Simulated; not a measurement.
# Mo: biaxial against axial strain

The task, for Mo: strain the cell in the xy plane and along z independently.

Method: DFT PBEsol, scalar-relativistic, plane waves, PAW.

## 1. The structure to begin with

The structure is hexagonal, space group P6/mmm (No. 191). The conventional cell has a = 2.736 Å, b = 2.736 Å, c = 2.555 Å, α = 90.00°, β = 90.00°, γ = 120.00°. Mo (site symmetry 6/mmm) is surrounded by 8 Mo at 2.56 to 2.74 Å.

Structure file:

```
CELL_PARAMETERS angstrom
2.73551 0.00000 0.00000
-1.36776 2.36902 0.00000
0.00000 0.00000 2.55518
ATOMIC_POSITIONS crystal
Mo 0.00000 0.00000 0.50000
```

It goes back to an entry of the Materials Project, which need not be the stable form.

No relaxation comes first: the listed cell is the starting point.

## 2. The reference cell

The reference gives a free energy of -4896.5591 eV, pressure -3.74 GPa, largest force 0.000 eV/Å and gap on the mesh none (metal). It was computed beforehand with the settings of the runs below.

## 3. Setting up biaxial against axial strain

The cell is strained by p along both x and y and by q along z, with fractional coordinates fixed.

## 4. p = -0.030, q = -0.030

input.yaml

```yaml
crystal:
  lattice:
    - [2.6534450853, 0.0, 0.0]
    - [-1.3267225426, 2.2979508514, 0.0]
    - [0.0, 0.0, 2.478525279]
  atoms:
    - { symbol: Mo, position: [0.0, 0.0, 0.5] }
basis:
  ecutwfc: 420
kpoints:
  mp_grid: { grid: [18, 18, 18] }
hamiltonian:
  xc: pbesol
scf:
  occupations: { method: gaussian, width: 0.15 }
output:
  forces: true
  stress: true
  eigenvalues: true
```

Started as:

```sh
dft run input.yaml --threads 1 --pin off --max-ram 2560MiB --backend cpu --events-out ev --progress --plain --runs-dir out
```

Output, shortened:

```text
Warning: RAYON_NUM_THREADS=1 ignored (pool sized by the plan → 1); use --threads N
[...]
Pseudopotentials: kind: paw
Pseudopotential: Mo, paw, valence charge 14, recommended cutoff 420 eV (normal), Mo.paw
Functional definition: PBEsol
[...]
Crystal: 1 atoms, lattice volume = 15.113 Å³
Basis set: ecut = 420 eV, 303 PW (Γ), exchange–correlation on 36×36×36 points (8 copies of the dense FFT grid, shifted against one another)
Bands: 11, of which v1, the nominal top of the filled ones, is band 7 counted from 1 (6 counted from 0)
Symmetry: 24 space group operations
Space group: P6/mmm (ITA 191), of the structure as read, at distance tolerance 2.5e-5 Å
k-points: 370 of 5832
[...]
SCF iter   1: F=—  HF=-4896.498252 eV  |F-HF|=—  |Δ(HF+E_count)|=         —  Δρ=8.54e-3  dr2=7.44e-3  ethr=1.77e-3  ⟨swp⟩=5.0  Hψ=23104  notcnv=0
[...]
SCF iter   6: F=-4896.495447 eV  HF=-4896.495447 eV  |F-HF|=4.16e-10  |Δ(HF+E_count)|=   5.19e-9  Δρ=2.64e-6  dr2=4.59e-10  ethr=2.12e-10  ⟨swp⟩=2.4  Hψ=14415  notcnv=0
[...]
SCF converged after 6 iterations
Free energy (F): -4896.495447 eV
[...]
E sigma→0 (E₀):  -4896.490637 eV
Entropy (-TS):   -0.009621 eV (-9.621 meV/atom)
Fermi energy:    21.633405 eV
[...]
--- Forces (eV/Å), atoms counted from 1 ---
  atom   1  Mo     0.00000000    -0.00000000     0.00000000
[...]
--- Stress (GPa, compression-positive) ---
       22.761215       0.000000       0.000000
        0.000000      22.761215       0.000000
        0.000000       0.000000      13.237817
  P = ⅓ Tr σ = 19.5867 GPa (195.867 kbar)
--- Band table (eV; the first three rows and the last of 370) ---
  k-point 0: bands = ["-39.3321", "-12.3926", "-12.3926", "-12.3038", "14.5797", "16.8394", "20.5899", "20.5899", "26.3520", "26.3520", "34.5931"]
[...]
```

It took 7.9 s on 1 thread of Intel Xeon Platinum 8259CL at 2.50GHz (Skylake/Cascade Lake), shared host; peak memory 0.4 GiB.

## 5. At p = -0.030, q = 0.000

input.yaml: that of step 4 with these lines changed.

```diff
@@ -4,3 +4,3 @@
     - [-1.3267225426, 2.2979508514, 0.0]
-    - [0.0, 0.0, 2.478525279]
+    - [0.0, 0.0, 2.5551807]
   atoms:
```

Started as:

```sh
dft run input.yaml --threads 1 --pin off --max-ram 2560MiB --backend cpu --events-out ev --progress --plain --runs-dir out
```

Output, shortened:

```text
[...]
SCF converged after 6 iterations
Free energy (F): -4896.511236 eV
[...]
E sigma→0 (E₀):  -4896.507265 eV
Entropy (-TS):   -0.007941 eV (-7.941 meV/atom)
Fermi energy:    20.977945 eV
[...]
--- Forces (eV/Å), atoms counted from 1 ---
  atom   1  Mo    -0.00000000     0.00000000     0.00000000
[...]
--- Stress (GPa, compression-positive) ---
       18.244518       0.000000       0.000000
        0.000000      18.244518       0.000000
        0.000000       0.000000      -2.218614
  P = ⅓ Tr σ = 11.4235 GPa (114.235 kbar)
--- Band table (eV; the first three rows and the last of 370) ---
  k-point 0: bands = ["-40.0457", "-13.2643", "-13.1206", "-13.1206", "13.9212", "16.3164", "19.9514", "19.9514", "25.3131", "25.3131", "34.0573"]
[...]
```

Run time: 7.7 s. Hardware: 1 thread of Intel Xeon Platinum 8259CL at 2.50GHz (Skylake/Cascade Lake), shared host; peak memory 0.4 GiB.

## 6. At p = -0.030, q = 0.030

input.yaml: that of step 5 with these lines changed.

```diff
@@ -4,3 +4,3 @@
     - [-1.3267225426, 2.2979508514, 0.0]
-    - [0.0, 0.0, 2.5551807]
+    - [0.0, 0.0, 2.631836121]
   atoms:
```

Started as:

```sh
dft run input.yaml --threads 1 --pin off --max-ram 2560MiB --backend cpu --events-out ev --progress --plain --runs-dir out
```

Output, shortened:

```text
Warning: RAYON_NUM_THREADS=1 ignored (pool sized by the plan → 1); use --threads N
[...]
[... 3 set-up lines as earlier in the session ...]
[...]
Crystal: 1 atoms, lattice volume = 16.048 Å³
Basis set: ecut = 420 eV, 315 PW (Γ), exchange–correlation on 36×36×36 points (8 copies of the dense FFT grid, shifted against one another)
Bands: 11, of which v1, the nominal top of the filled ones, is band 7 counted from 1 (6 counted from 0)
[... 2 set-up lines as earlier in the session ...]
k-points: 370 of 5832
[...]
SCF iter   1: F=—  HF=-4896.486744 eV  |F-HF|=—  |Δ(HF+E_count)|=         —  Δρ=7.25e-3  dr2=4.42e-3  ethr=1.77e-3  ⟨swp⟩=5.0  Hψ=23018  notcnv=0
[...]
SCF iter   6: F=-4896.485248 eV  HF=-4896.485248 eV  |F-HF|=9.35e-10  |Δ(HF+E_count)|=   7.77e-9  Δρ=4.62e-6  dr2=1.74e-9  ethr=3.67e-10  ⟨swp⟩=2.0  Hψ=14641  notcnv=0
[...]
SCF converged after 6 iterations
Free energy (F): -4896.485248 eV
[...]
E sigma→0 (E₀):  -4896.480834 eV
Entropy (-TS):   -0.008828 eV (-8.828 meV/atom)
Fermi energy:    20.369308 eV
[...]
--- Forces (eV/Å), atoms counted from 1 ---
  atom   1  Mo    -0.00000000     0.00000000     0.00000000
[...]
--- Stress (GPa, compression-positive) ---
       14.591524       0.000000       0.000000
        0.000000      14.591524       0.000000
        0.000000       0.000000     -14.739150
  P = ⅓ Tr σ = 4.8146 GPa (48.146 kbar)
--- Band table (eV; the first three rows and the last of 370) ---
  k-point 0: bands = ["-40.7249", "-14.1347", "-13.8099", "-13.8099", "13.3078", "15.8113", "19.3344", "19.3344", "24.3683", "24.3683", "33.5354"]
[...]
```

Wall time 4.9 s (1 thread of Intel Xeon Platinum 8259CL at 2.50GHz (Skylake/Cascade Lake), shared host); peak memory 0.4 GiB.

## 7. Point p = 0.000, q = -0.030

input.yaml: that of step 6 with these lines changed.

```diff
@@ -2,5 +2,5 @@
   lattice:
-    - [2.6534450853, 0.0, 0.0]
-    - [-1.3267225426, 2.2979508514, 0.0]
-    - [0.0, 0.0, 2.631836121]
+    - [2.7355103972, 0.0, 0.0]
+    - [-1.3677551986, 2.3690214963, 0.0]
+    - [0.0, 0.0, 2.478525279]
   atoms:
```

Started as:

```sh
dft run input.yaml --threads 1 --pin off --max-ram 2560MiB --backend cpu --events-out ev --progress --plain --runs-dir out
```

Output, shortened:

```text
[...]
SCF converged after 6 iterations
Free energy (F): -4896.566283 eV
[...]
E sigma→0 (E₀):  -4896.560666 eV
Entropy (-TS):   -0.011233 eV (-11.233 meV/atom)
Fermi energy:    20.095798 eV
[...]
--- Forces (eV/Å), atoms counted from 1 ---
  atom   1  Mo     0.00000000     0.00000000     0.00000000
[...]
--- Stress (GPa, compression-positive) ---
        2.402335       0.000000      -0.000000
       -0.000000       2.402335       0.000000
       -0.000000       0.000000       4.287636
  P = ⅓ Tr σ = 3.0308 GPa (30.308 kbar)
--- Band table (eV; the first three rows and the last of 370) ---
  k-point 0: bands = ["-40.7939", "-14.0797", "-14.0797", "-13.7818", "13.2712", "15.6414", "19.1632", "19.1632", "24.6020", "24.6020", "32.8684"]
[...]
```

Wall time 5.7 s (1 thread of Intel Xeon Platinum 8259CL at 2.50GHz (Skylake/Cascade Lake), shared host); peak memory 0.4 GiB.

## 8. At p = 0.000, q = 0.030

input.yaml: that of step 7 with these lines changed.

```diff
@@ -4,3 +4,3 @@
     - [-1.3677551986, 2.3690214963, 0.0]
-    - [0.0, 0.0, 2.478525279]
+    - [0.0, 0.0, 2.631836121]
   atoms:
```

Started as:

```sh
dft run input.yaml --threads 1 --pin off --max-ram 2560MiB --backend cpu --events-out ev --progress --plain --runs-dir out
```

Output, shortened:

```text
[...]
SCF converged after 6 iterations
Free energy (F): -4896.515097 eV
[...]
E sigma→0 (E₀):  -4896.510657 eV
Entropy (-TS):   -0.008881 eV (-8.881 meV/atom)
Fermi energy:    18.876801 eV
[...]
--- Forces (eV/Å), atoms counted from 1 ---
  atom   1  Mo     0.00000000     0.00000000     0.00000000
[...]
--- Stress (GPa, compression-positive) ---
       -4.071631      -0.000000      -0.000000
        0.000000      -4.071631      -0.000000
       -0.000000      -0.000000     -19.524246
  P = ⅓ Tr σ = -9.2225 GPa (-92.225 kbar)
--- Band table (eV; the first three rows and the last of 370) ---
  k-point 0: bands = ["-42.1331", "-15.5612", "-15.4350", "-15.4350", "12.0821", "14.6917", "17.9841", "17.9841", "22.6616", "22.6616", "31.8882"]
[...]
```

It took 6 s on 1 thread of Intel Xeon Platinum 8259CL at 2.50GHz (Skylake/Cascade Lake), shared host; peak memory 0.4 GiB.

## 9. p = 0.030, q = -0.030

input.yaml: that of step 8 with these lines changed.

```diff
@@ -2,5 +2,5 @@
   lattice:
-    - [2.7355103972, 0.0, 0.0]
-    - [-1.3677551986, 2.3690214963, 0.0]
-    - [0.0, 0.0, 2.631836121]
+    - [2.8175757091, 0.0, 0.0]
+    - [-1.4087878546, 2.4400921412, 0.0]
+    - [0.0, 0.0, 2.478525279]
   atoms:
```

Started as:

```sh
dft run input.yaml --threads 1 --pin off --max-ram 2560MiB --backend cpu --events-out ev --progress --plain --runs-dir out
```

Output, shortened:

```text
[...]
SCF converged after 6 iterations
Free energy (F): -4896.535174 eV
[...]
E sigma→0 (E₀):  -4896.528766 eV
Entropy (-TS):   -0.012817 eV (-12.817 meV/atom)
Fermi energy:    18.680682 eV
[...]
--- Forces (eV/Å), atoms counted from 1 ---
  atom   1  Mo     0.00000000    -0.00000000     0.00000000
[...]
--- Stress (GPa, compression-positive) ---
      -11.582827       0.000000       0.000000
       -0.000000     -11.582827       0.000000
        0.000000       0.000000      -3.896047
  P = ⅓ Tr σ = -9.0206 GPa (-90.206 kbar)
--- Band table (eV; the first three rows and the last of 370) ---
  k-point 0: bands = ["-42.1621", "-15.6203", "-15.6203", "-15.1492", "12.1029", "14.5115", "17.8369", "17.8369", "23.0123", "23.0123", "31.2480"]
[...]
```

Wall time 6.9 s (1 thread of Intel Xeon Platinum 8259CL at 2.50GHz (Skylake/Cascade Lake), shared host); peak memory 0.4 GiB.

## 10. At p = 0.030, q = 0.000

input.yaml: that of step 9 with these lines changed.

```diff
@@ -4,3 +4,3 @@
     - [-1.4087878546, 2.4400921412, 0.0]
-    - [0.0, 0.0, 2.478525279]
+    - [0.0, 0.0, 2.5551807]
   atoms:
```

Started as:

```sh
dft run input.yaml --threads 1 --pin off --max-ram 2560MiB --backend cpu --events-out ev --progress --plain --runs-dir out
```

Output, shortened:

```text
[...]
SCF converged after 6 iterations
Free energy (F): -4896.504571 eV
[...]
E sigma→0 (E₀):  -4896.498508 eV
Entropy (-TS):   -0.012126 eV (-12.126 meV/atom)
Fermi energy:    18.062210 eV
[...]
--- Forces (eV/Å), atoms counted from 1 ---
  atom   1  Mo     0.00000000     0.00000000     0.00000000
[...]
--- Stress (GPa, compression-positive) ---
      -15.030835       0.000000       0.000000
        0.000000     -15.030835       0.000000
        0.000000       0.000000     -14.325925
  P = ⅓ Tr σ = -14.7959 GPa (-147.959 kbar)
--- Band table (eV; the first three rows and the last of 370) ---
  k-point 0: bands = ["-42.8220", "-16.2852", "-16.2852", "-16.0605", "11.5257", "14.0640", "17.2757", "17.2757", "22.0153", "22.0153", "30.7883"]
[...]
```

Run time: 6.4 s. Hardware: 1 thread of Intel Xeon Platinum 8259CL at 2.50GHz (Skylake/Cascade Lake), shared host; peak memory 0.39 GiB.

## 11. At p = 0.030, q = 0.030

input.yaml: that of step 10 with these lines changed.

```diff
@@ -4,3 +4,3 @@
     - [-1.4087878546, 2.4400921412, 0.0]
-    - [0.0, 0.0, 2.5551807]
+    - [0.0, 0.0, 2.631836121]
   atoms:
```

Started as:

```sh
dft run input.yaml --threads 1 --pin off --max-ram 2560MiB --backend cpu --events-out ev --progress --plain --runs-dir out
```

Output, shortened:

```text
[...]
SCF converged after 6 iterations
Free energy (F): -4896.442688 eV
[...]
E sigma→0 (E₀):  -4896.437588 eV
Entropy (-TS):   -0.010201 eV (-10.201 meV/atom)
Fermi energy:    17.496175 eV
[...]
--- Forces (eV/Å), atoms counted from 1 ---
  atom   1  Mo     0.00000000     0.00000000     0.00000000
[...]
--- Stress (GPa, compression-positive) ---
      -17.390786      -0.000000      -0.000000
       -0.000000     -17.390786       0.000000
       -0.000000       0.000000     -23.093478
  P = ⅓ Tr σ = -19.2917 GPa (-192.917 kbar)
--- Band table (eV; the first three rows and the last of 370) ---
  k-point 0: bands = ["-43.4507", "-16.9161", "-16.9161", "-16.8831", "10.9872", "13.6351", "16.7306", "16.7306", "21.1114", "21.1114", "30.3388"]
[...]
```

Run time: 5.6 s. Hardware: 1 thread of Intel Xeon Platinum 8259CL at 2.50GHz (Skylake/Cascade Lake), shared host; peak memory 0.4 GiB.

## 12. At p = -0.030, q = -0.015

input.yaml

```yaml
crystal:
  lattice:
    - [2.6534450853, 0.0, 0.0]
    - [-1.3267225426, 2.2979508514, 0.0]
    - [0.0, 0.0, 2.5168529895]
  atoms:
    - { symbol: Mo, position: [0.0, 0.0, 0.5] }
basis:
  ecutwfc: 420
kpoints:
  mp_grid: { grid: [18, 18, 18] }
hamiltonian:
  xc: pbesol
scf:
  occupations: { method: gaussian, width: 0.15 }
output:
  forces: true
  stress: true
  eigenvalues: true
  write_density: true
  write_potential: true
  elf: true
  volumetric_format: npy
```

Started as:

```sh
dft run input.yaml --threads 1 --pin off --max-ram 2560MiB --backend cpu --events-out ev --progress --plain --runs-dir out
```

Output, shortened:

```text
[...]
SCF converged after 6 iterations
Free energy (F): -4896.508982 eV
[...]
E sigma→0 (E₀):  -4896.504711 eV
Entropy (-TS):   -0.008541 eV (-8.541 meV/atom)
Fermi energy:    21.294287 eV
[...]
--- Forces (eV/Å), atoms counted from 1 ---
  atom   1  Mo     0.00000000     0.00000000     0.00000000
[...]
--- Stress (GPa, compression-positive) ---
       20.305708      -0.000000       0.000000
        0.000000      20.305708       0.000000
        0.000000       0.000000       5.376842
  P = ⅓ Tr σ = 15.3294 GPa (153.294 kbar)
--- Band table (eV; the first three rows and the last of 370) ---
  k-point 0: bands = ["-39.6943", "-12.7977", "-12.7624", "-12.7624", "14.2447", "16.5742", "20.2678", "20.2678", "25.8190", "25.8190", "34.3239"]
[...]
```

It took 7.7 s on 1 thread of Intel Xeon Platinum 8259CL at 2.50GHz (Skylake/Cascade Lake), shared host; peak memory 0.37 GiB.

Density in a lattice plane of the grid's cell (edges 2.65 and 2.52 Å, at 0.000 of the third edge), which holds Mo.

Ten even steps from ' ' (0.20 e/Å³) to '@' (6.56 e/Å³):
```
                                                
......                                      ....
::::......                              ......::
====--::::..                          ..::::--==
****++==--::..                      ..::--==++**
%%%%##**++--::..                  ..::--++**##%%
@@@@@@%%**++--::..              ..::--++**%%@@@@
@@@@@@@@##**==::..              ..::==**##@@@@@@
@@@@@@@@%%**==::..              ..::==**%%@@@@@@
@@@@@@@@##**==::..              ..::==**##@@@@@@
@@@@@@%%**++--::..              ..::--++**%%@@@@
%%%%##**++--::..                  ..::--++**##%%
****++==--::..                      ..::--==++**
====--::::..                          ..::::--==
::::......                              ......::
......                                      ....
                                                
                                                
```
Columns run along the first of these edges and rows up along the second, over one cell in 24 and 18 even steps from the bottom left corner. Atoms in the plane (fractional): Mo at (0.00, 0.50).

ELF in the same plane.

Ten even steps from ' ' (0.18) to '@' (0.76):
```
::::::::..........::::------::::..........::::::
====--::....      ..::::::::::..      ....::--==
##**++==--..        ....::....        ..--==++**
@@@@%%##++--..        ......        ..--++##%%@@
@@@@@@%%##++--..      ......      ..--++##%%@@@@
@@@@@@@@%%##++--..    ......    ..--++##%%@@@@@@
**##%%%%@@%%##++--..............--++##%%@@%%%%##
--==**%%@@@@%%**==::....::....::==**%%@@@@%%**==
::--++##@@@@%%##==::....::....::==##%%@@@@##++--
--==**%%@@@@%%**==::....::....::==**%%@@@@%%**==
**##%%%%@@%%##++--..............--++##%%@@%%%%##
@@@@@@@@%%##++--..    ......    ..--++##%%@@@@@@
@@@@@@%%##++--..      ......      ..--++##%%@@@@
@@@@%%##++--..        ......        ..--++##%%@@
##**++==--..        ....::....        ..--==++**
====--::....      ..::::::::::..      ....::--==
::::::::..........::::------::::..........::::::
::::::::::..::::::::----------::::::::..::::::::
```
Columns run along the first of these edges and rows up along the second, over one cell in 24 and 18 even steps from the bottom left corner. Atoms in the plane (fractional): Mo at (0.00, 0.50).

Both are smooth fields of the valence electrons: close to the nuclei they are not physical.

## 13. At p = -0.030, q = 0.015

input.yaml: that of step 12 with these lines changed.

```diff
@@ -4,3 +4,3 @@
     - [-1.3267225426, 2.2979508514, 0.0]
-    - [0.0, 0.0, 2.5168529895]
+    - [0.0, 0.0, 2.5935084105]
   atoms:
@@ -19,5 +19 @@
   eigenvalues: true
-  write_density: true
-  write_potential: true
-  elf: true
-  volumetric_format: npy
```

Started as:

```sh
dft run input.yaml --threads 1 --pin off --max-ram 2560MiB --backend cpu --events-out ev --progress --plain --runs-dir out
```

Output, shortened:

```text
[...]
SCF converged after 6 iterations
Free energy (F): -4896.502860 eV
[...]
E sigma→0 (E₀):  -4896.498824 eV
Entropy (-TS):   -0.008071 eV (-8.071 meV/atom)
Fermi energy:    20.671885 eV
[...]
--- Forces (eV/Å), atoms counted from 1 ---
  atom   1  Mo     0.00000000    -0.00000000     0.00000000
[...]
--- Stress (GPa, compression-positive) ---
       16.416175      -0.000000       0.000000
        0.000000      16.416175       0.000000
        0.000000       0.000000      -9.110182
  P = ⅓ Tr σ = 7.9074 GPa (79.074 kbar)
--- Band table (eV; the first three rows and the last of 370) ---
  k-point 0: bands = ["-40.3889", "-13.7088", "-13.4695", "-13.4695", "13.6090", "16.0627", "19.6401", "19.6401", "24.8305", "24.8305", "33.7940"]
[...]
```

Run time: 4.8 s. Hardware: 1 thread of Intel Xeon Platinum 8259CL at 2.50GHz (Skylake/Cascade Lake), shared host; peak memory 0.4 GiB.

## 14. p = -0.015, q = -0.030

input.yaml: that of step 13 with these lines changed.

```diff
@@ -2,5 +2,5 @@
   lattice:
-    - [2.6534450853, 0.0, 0.0]
-    - [-1.3267225426, 2.2979508514, 0.0]
-    - [0.0, 0.0, 2.5935084105]
+    - [2.6944777412, 0.0, 0.0]
+    - [-1.3472388706, 2.3334861739, 0.0]
+    - [0.0, 0.0, 2.478525279]
   atoms:
```

Started as:

```sh
dft run input.yaml --threads 1 --pin off --max-ram 2560MiB --backend cpu --events-out ev --progress --plain --runs-dir out
```

Output, shortened:

```text
[...]
SCF converged after 6 iterations
Free energy (F): -4896.545665 eV
[...]
E sigma→0 (E₀):  -4896.540494 eV
Entropy (-TS):   -0.010341 eV (-10.341 meV/atom)
Fermi energy:    20.848418 eV
[...]
--- Forces (eV/Å), atoms counted from 1 ---
  atom   1  Mo     0.00000000    -0.00000000     0.00000000
[...]
--- Stress (GPa, compression-positive) ---
       11.719851       0.000000       0.000000
        0.000000      11.719851       0.000000
        0.000000       0.000000       8.563301
  P = ⅓ Tr σ = 10.6677 GPa (106.677 kbar)
--- Band table (eV; the first three rows and the last of 370) ---
  k-point 0: bands = ["-40.0746", "-13.2555", "-13.2555", "-13.0568", "13.9065", "16.2318", "19.8635", "19.8635", "25.4559", "25.4559", "33.7172"]
[...]
```

Wall time 6 s (1 thread of Intel Xeon Platinum 8259CL at 2.50GHz (Skylake/Cascade Lake), shared host); peak memory 0.4 GiB.

## 15. Point p = -0.015, q = 0.000

input.yaml: that of step 14 with these lines changed.

```diff
@@ -4,3 +4,3 @@
     - [-1.3472388706, 2.3334861739, 0.0]
-    - [0.0, 0.0, 2.478525279]
+    - [0.0, 0.0, 2.5551807]
   atoms:
```

Started as:

```sh
dft run input.yaml --threads 1 --pin off --max-ram 2560MiB --backend cpu --events-out ev --progress --plain --runs-dir out
```

Output, shortened:

```text
[...]
SCF converged after 6 iterations
Free energy (F): -4896.549909 eV
[...]
E sigma→0 (E₀):  -4896.545650 eV
Entropy (-TS):   -0.008519 eV (-8.519 meV/atom)
Fermi energy:    20.196264 eV
[...]
--- Forces (eV/Å), atoms counted from 1 ---
  atom   1  Mo     0.00000000     0.00000000     0.00000000
[...]
--- Stress (GPa, compression-positive) ---
        7.597943      -0.000000       0.000000
        0.000000       7.597943       0.000000
        0.000000       0.000000      -5.418297
  P = ⅓ Tr σ = 3.2592 GPa (32.592 kbar)
--- Band table (eV; the first three rows and the last of 370) ---
  k-point 0: bands = ["-40.7762", "-14.0059", "-13.9690", "-13.9690", "13.2703", "15.7272", "19.2442", "19.2442", "24.4266", "24.4266", "33.2019"]
[...]
```

Run time: 5.4 s. Hardware: 1 thread of Intel Xeon Platinum 8259CL at 2.50GHz (Skylake/Cascade Lake), shared host; peak memory 0.39 GiB.

## 16. Point p = -0.015, q = 0.030

input.yaml: that of step 15 with these lines changed.

```diff
@@ -4,3 +4,3 @@
     - [-1.3472388706, 2.3334861739, 0.0]
-    - [0.0, 0.0, 2.5551807]
+    - [0.0, 0.0, 2.631836121]
   atoms:
```

Started as:

```sh
dft run input.yaml --threads 1 --pin off --max-ram 2560MiB --backend cpu --events-out ev --progress --plain --runs-dir out
```

Output, shortened:

```text
[...]
SCF converged after 6 iterations
Free energy (F): -4896.514758 eV
[...]
E sigma→0 (E₀):  -4896.510395 eV
Entropy (-TS):   -0.008725 eV (-8.725 meV/atom)
Fermi energy:    19.609242 eV
[...]
--- Forces (eV/Å), atoms counted from 1 ---
  atom   1  Mo     0.00000000     0.00000000     0.00000000
[...]
--- Stress (GPa, compression-positive) ---
        4.548263      -0.000000       0.000000
       -0.000000       4.548263       0.000000
        0.000000       0.000000     -17.406435
  P = ⅓ Tr σ = -2.7700 GPa (-27.700 kbar)
--- Band table (eV; the first three rows and the last of 370) ---
  k-point 0: bands = ["-41.4400", "-14.8609", "-14.6411", "-14.6411", "12.6773", "15.2435", "18.6468", "18.6468", "23.4945", "23.4945", "32.6990"]
[...]
```

It took 4.8 s on 1 thread of Intel Xeon Platinum 8259CL at 2.50GHz (Skylake/Cascade Lake), shared host; peak memory 0.4 GiB.

(Continued in part 2 of 2.)
